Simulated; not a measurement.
**The cluster GeH2O3: one molecule under many settings**

How do the results and run time of the cluster GeH2O3 respond when the settings are drawn wide?

Computed with an electronic-structure code, Gaussian basis. Level: the settings change from run to run.

## 1. The geometry

An earlier PBE-D4/def2-SVP relaxation fixed the geometry.

6 atoms, charge 0, spin multiplicity 1.

Atoms are counted from 1 here; the program's logs count them from 0.

Bond lengths: Ge1–O2 1.770 Å, Ge1–O3 1.801 Å, Ge1–O4 1.801 Å, Ge1–H6 1.530 Å, O2–H5 0.978 Å. Angles: O2–Ge1–O3 118.9°, O2–Ge1–O4 118.9°, O2–Ge1–H6 108.7°, O3–Ge1–O4 52.9°, O3–Ge1–H6 124.0°, O4–Ge1–H6 124.0°, Ge1–O2–H5 110.2°.

As a file:

| atom | x (Å) | y (Å) | z (Å) |
| --- | --- | --- | --- |
| Ge1 | -0.1191 | -0.3354 | 0.2854 |
| O2 | 1.4136 | -0.1690 | -0.5840 |
| O3 | -1.0111 | 1.1531 | 0.7676 |
| O4 | -1.6191 | 0.3221 | -0.4639 |
| H5 | 1.4071 | 0.6430 | -1.1291 |
| H6 | -0.0713 | -1.6137 | 1.1240 |

## 2. PBEsol/cc-pVTZ-DK

This run has multiplicity 3, atoms shaken by 0.03 Å.

in.yaml reads:

```yaml
crystal:
  periodic: [false, false, false]
  atoms:
    - {symbol: Ge, position_ang: [-0.118269, -0.342111, 0.334231]}
    - {symbol: O, position_ang: [1.408868, -0.157512, -0.573255]}
    - {symbol: O, position_ang: [-1.015607, 1.078192, 0.782469]}
    - {symbol: O, position_ang: [-1.607707, 0.352030, -0.494319]}
    - {symbol: H, position_ang: [1.427766, 0.661019, -1.160586]}
    - {symbol: H, position_ang: [-0.096603, -1.611422, 1.144830]}
basis:
  gaussian: {orbitals: cc-pVTZ-DK}
magnetization: {spin_polarized: true, initial_magnetization: 2}
hamiltonian: {xc: {name: PBEsol}}
scf: {omitted_lower_state_checks: [starts]}
```

Started as:

```
> dft run in.yaml --threads 4 --pin off --events-out ev --progress --plain --max-ram 3916MiB
```

Log:

```text
Functional definition: PBEsol
  name "PBEsol"
  cite "Perdew et al., Phys. Rev. Lett. 100, 136406 (2008) doi:10.1103/PhysRevLett.100.136406"
  cite "Perdew, Burke & Ernzerhof, Phys. Rev. Lett. 77, 3865 (1996) doi:10.1103/PhysRevLett.77.3865"
  parent pbesol
  exchange = pbesol_x
  correlation = pbesol_c
these checks for a lower state are left out or cut short: starts
994 factors; their error is unknown
mean field evaluation 1: about -63200.6468 eV, gradient 5.6e1 eV
mean field evaluation 2: about -63132.1178 eV, gradient 1.4e2 eV
mean field evaluation 4: about -63206.8332 eV, gradient 3.2e1 eV
mean field evaluation 8: about -63210.6788 eV, gradient 2.6e-1 eV
mean field evaluation 16: about -63210.6641 eV, gradient 6.3e-4 eV
mean field -63210.66407098 eV, -2322.9490588816 hartree, gradient 3.7e-5 eV, S^2 2.010374; 0 other end points of the search recorded, 0 dependent functions left out
reference -63210.66410814 eV, -2322.9490602470 hartree; 30, 28 occupied and 131, 133 virtual orbitals, 994 factors
Total energy: -63210.66410814 eV, -2322.9490602470 hartree
Relativity: scalar
Checks for a lower state left out: starts
```

It took 1.8 s on 4 threads of Arm Neoverse V2, shared host.

⟨S²⟩ 2.010.

## 3. PBE0/cc-pVTZ

Options: charge +1, multiplicity 2, restricted open-shell orbitals, density fitting with cc-pVTZ-jkfit, D4 dispersion, relativity set to none, the search for lower states set to full.

in.yaml reads:

```yaml
crystal:
  periodic: [false, false, false]
  atoms:
    - {symbol: Ge, position_ang: [-0.119128, -0.335419, 0.285386]}
    - {symbol: O, position_ang: [1.413587, -0.169047, -0.584032]}
    - {symbol: O, position_ang: [-1.011114, 1.153069, 0.767601]}
    - {symbol: O, position_ang: [-1.619136, 0.322084, -0.463895]}
    - {symbol: H, position_ang: [1.407083, 0.643028, -1.129113]}
    - {symbol: H, position_ang: [-0.071283, -1.613725, 1.124044]}
basis:
  gaussian: {orbitals: cc-pVTZ, fitting: {mean_field: cc-pVTZ-jkfit}}
total_charge: 1
magnetization: {spin_polarized: false, initial_magnetization: 1}
hamiltonian: {xc: {name: PBE0}, dispersion: d4, pseudopotentials: {relativity: none}}
scf: {lower_state_search: full}
output: {forces: true}
```

Same command.

Log, cut to the lines that bear on the results:

```text
Functional definition: PBE0
  name "PBE0"
  cite "Adamo & Barone, J. Chem. Phys. 110, 6158 (1999) doi:10.1063/1.478522"
  cite "Perdew, Burke & Ernzerhof, Phys. Rev. Lett. 77, 3865 (1996) doi:10.1103/PhysRevLett.77.3865"
  parent pbe
[...]
504 factors; integrals over basis functions are off by at most 7.2e-1 eV
[...]
mean field -62669.06021781 eV, -2303.0454843897 hartree, gradient 1.3e-5 eV, S^2 0.750000; 10 other end points of the search recorded, 0 dependent functions left out
[...]
reference -62669.06024112 eV, -2303.0454852465 hartree; 29, 28 occupied and 132, 133 virtual orbitals, 504 factors
Total energy: -62669.13108575 eV, -2303.0480887385 hartree
Atom 0 at    -0.119128    -0.335419     0.285386 Å, force     4.055820    -2.589251    -0.256468 eV/Å
Atom 1 at     1.413587    -0.169047    -0.584032 Å, force    -2.069724     0.803656     0.480030 eV/Å
Atom 2 at    -1.011114     1.153069     0.767601 Å, force    -2.724464    -1.417628    -3.611278 eV/Å
Atom 3 at    -1.619136     0.322084    -0.463895 Å, force     0.711316     3.279330     3.348846 eV/Å
Atom 4 at     1.407083     0.643028    -1.129113 Å, force     0.401799    -0.428458     0.091013 eV/Å
Atom 5 at    -0.071283    -1.613725     1.124044 Å, force    -0.374748     0.352352    -0.052143 eV/Å
Dipole moment:    -0.069922    -0.063493     0.077371 e Å
```

Wall time 11 s (4 threads of Arm Neoverse V2, shared host).

Largest force 4.819 eV/Å.

## 4. CAM-B3LYP/def2-mTZVP

Options: unrestricted orbitals, atoms shaken by 0.15 Å, density fitting with def2-universal-jkfit, D3(BJ) with three-body dispersion.

in.yaml reads:

```yaml
crystal:
  periodic: [false, false, false]
  atoms:
    - {symbol: Ge, position_ang: [-0.050309, -0.305736, 0.173294]}
    - {symbol: O, position_ang: [1.474822, -0.101762, -0.397426]}
    - {symbol: O, position_ang: [-1.153682, 1.268596, 0.926097]}
    - {symbol: O, position_ang: [-1.359031, 0.383570, -0.677302]}
    - {symbol: H, position_ang: [1.318557, 0.762682, -1.017788]}
    - {symbol: H, position_ang: [-0.005076, -1.885185, 1.108509]}
basis:
  gaussian: {orbitals: def2-mTZVP, fitting: {mean_field: def2-universal-jkfit}}
magnetization: {spin_polarized: true, initial_magnetization: 0}
hamiltonian: {xc: {name: CAM-B3LYP}, dispersion: d3bjatm}
scf: {omitted_lower_state_checks: [starts]}
output: {forces: true}
```

The command is unchanged.

Log, cut to the lines that bear on the results:

```text
Functional definition: CAM-B3LYP
  name "CAM-B3LYP"
  cite "Yanai, Tew & Handy, Chem. Phys. Lett. 393, 51 (2004) doi:10.1016/j.cplett.2004.06.011"
  cite "Iikura, Tsuneda, Yanai & Hirao, J. Chem. Phys. 115, 3540 (2001) doi:10.1063/1.1383587"
  cite "Becke, Phys. Rev. A 38, 3098 (1988) doi:10.1103/PhysRevA.38.3098"
  cite "Lee, Yang & Parr, Phys. Rev. B 37, 785 (1988) doi:10.1103/PhysRevB.37.785"
  cite "Vosko, Wilk & Nusair, Can. J. Phys. 58, 1200 (1980) doi:10.1139/p80-159"
[...]
  # Exact exchange under (alpha + beta erf(omega r))/r, Becke's under what is left of 1/r.
[...]
533 factors; integrals over basis functions are off by at most 9.1e-1 eV
533 factors; integrals over basis functions are off by at most 1.2e-4 eV
[...]
mean field -62690.89086662 eV, -2303.8477459361 hartree, gradient 2.3e-8 eV, S^2 0.140301; 2 other end points of the search recorded, 0 dependent functions left out
[...]
reference -62690.89097203 eV, -2303.8477498101 hartree; 29, 29 occupied and 85, 85 virtual orbitals, 533 factors
Total energy: -62690.96648202 eV, -2303.8505247511 hartree
Atom 0 at    -0.050309    -0.305736     0.173294 Å, force    -4.349550    -2.292043     5.186393 eV/Å
Atom 1 at     1.474822    -0.101762    -0.397426 Å, force     2.596342     4.049653    -3.685133 eV/Å
Atom 2 at    -1.153682     1.268596     0.926097 Å, force     1.499323    -3.032082    -2.562072 eV/Å
Atom 3 at    -1.359031     0.383570    -0.677302 Å, force    -0.811940     1.313856     0.812258 eV/Å
Atom 4 at     1.318557     0.762682    -1.017788 Å, force     1.339184    -2.725532     1.761805 eV/Å
Atom 5 at    -0.005076    -1.885185     1.108509 Å, force    -0.273360     2.686147    -1.513251 eV/Å
Dipole moment:     0.538831    -0.389672    -0.133204 e Å
Checks for a lower state left out: starts
```

Wall time 12 s (4 threads of Arm Neoverse V2, shared host).

Largest force 7.146 eV/Å, dipole 3.26 D, ⟨S²⟩ 0.140. The spin excess of 0.14 shows a contaminated determinant.

## 5. r2SCAN/cc-pVDZ

Set apart from the defaults: charge -1, multiplicity 2, a point charge of 2.00 e beside it.

in.yaml reads:

```yaml
crystal:
  periodic: [false, false, false]
  atoms:
    - {symbol: Ge, position_ang: [-0.119128, -0.335419, 0.285386]}
    - {symbol: O, position_ang: [1.413587, -0.169047, -0.584032]}
    - {symbol: O, position_ang: [-1.011114, 1.153069, 0.767601]}
    - {symbol: O, position_ang: [-1.619136, 0.322084, -0.463895]}
    - {symbol: H, position_ang: [1.407083, 0.643028, -1.129113]}
    - {symbol: H, position_ang: [-0.071283, -1.613725, 1.124044]}
basis:
  gaussian: {orbitals: cc-pVDZ, point_charges: [{charge: 2.00, position_ang: [4.536, -0.388, 0.035]}]}
total_charge: -1
magnetization: {spin_polarized: true, initial_magnetization: 1}
hamiltonian: {xc: {name: r2SCAN}}
scf: {omitted_lower_state_checks: [starts]}
```

Launched as before.

Log, cut to the lines that bear on the results:

```text
Functional definition: r2SCAN
  name "r2SCAN"
  cite "Furness, Kaplan, Ning, Perdew & Sun, J. Phys. Chem. Lett. 11, 8208 (2020) doi:10.1021/acs.jpclett.0c02405"
  cite "Furness, Kaplan, Ning, Perdew & Sun, J. Phys. Chem. Lett. 11, 9248 (2020) doi:10.1021/acs.jpclett.0c03077"
  parent r2scan
[...]
896 factors; their error is unknown
[...]
mean field -62691.33346228 eV, -2303.8640110267 hartree, gradient 1.7e-5 eV, S^2 0.757791; 0 other end points of the search recorded, 0 dependent functions left out
reference -62691.33347263 eV, -2303.8640114070 hartree; 30, 29 occupied and 49, 50 virtual orbitals, 896 factors
Total energy: -62691.33347263 eV, -2303.8640114070 hartree
Checks for a lower state left out: starts
```

Run time: 3.1 s. Hardware: 4 threads of Arm Neoverse V2, shared host.

⟨S²⟩ 0.758.

## 6. All runs side by side

| level | charge | multiplicity | geometry | functions | energy (eV) | time |
| --- | --- | --- | --- | --- | --- | --- |
| PBEsol/cc-pVTZ-DK | 0 | 3 | shaken | 161 | -63210.664 | 1.8 s |
| PBE0/cc-pVTZ | 1 | 2 | relaxed | 161 | -62669.131 | 11 s |
| CAM-B3LYP/def2-mTZVP | 0 | 1 | shaken | 114 | -62690.966 | 12 s |
| r2SCAN/cc-pVDZ | -1 | 2 | relaxed, point charge | 79 | -62691.333 | 3.1 s |

## 7. Results

```
quantity                       value
    runs                           4
quickest    PBEsol/cc-pVTZ-DK, 1.8 s
 slowest  CAM-B3LYP/def2-mTZVP, 12 s
```

In words: The runs differ in state or geometry as well as level, so their energies can't be set against each other. CAM-B3LYP/def2-mTZVP took 7 times as long as PBEsol/cc-pVTZ-DK. The jobs differ in tasks and options as well as level.
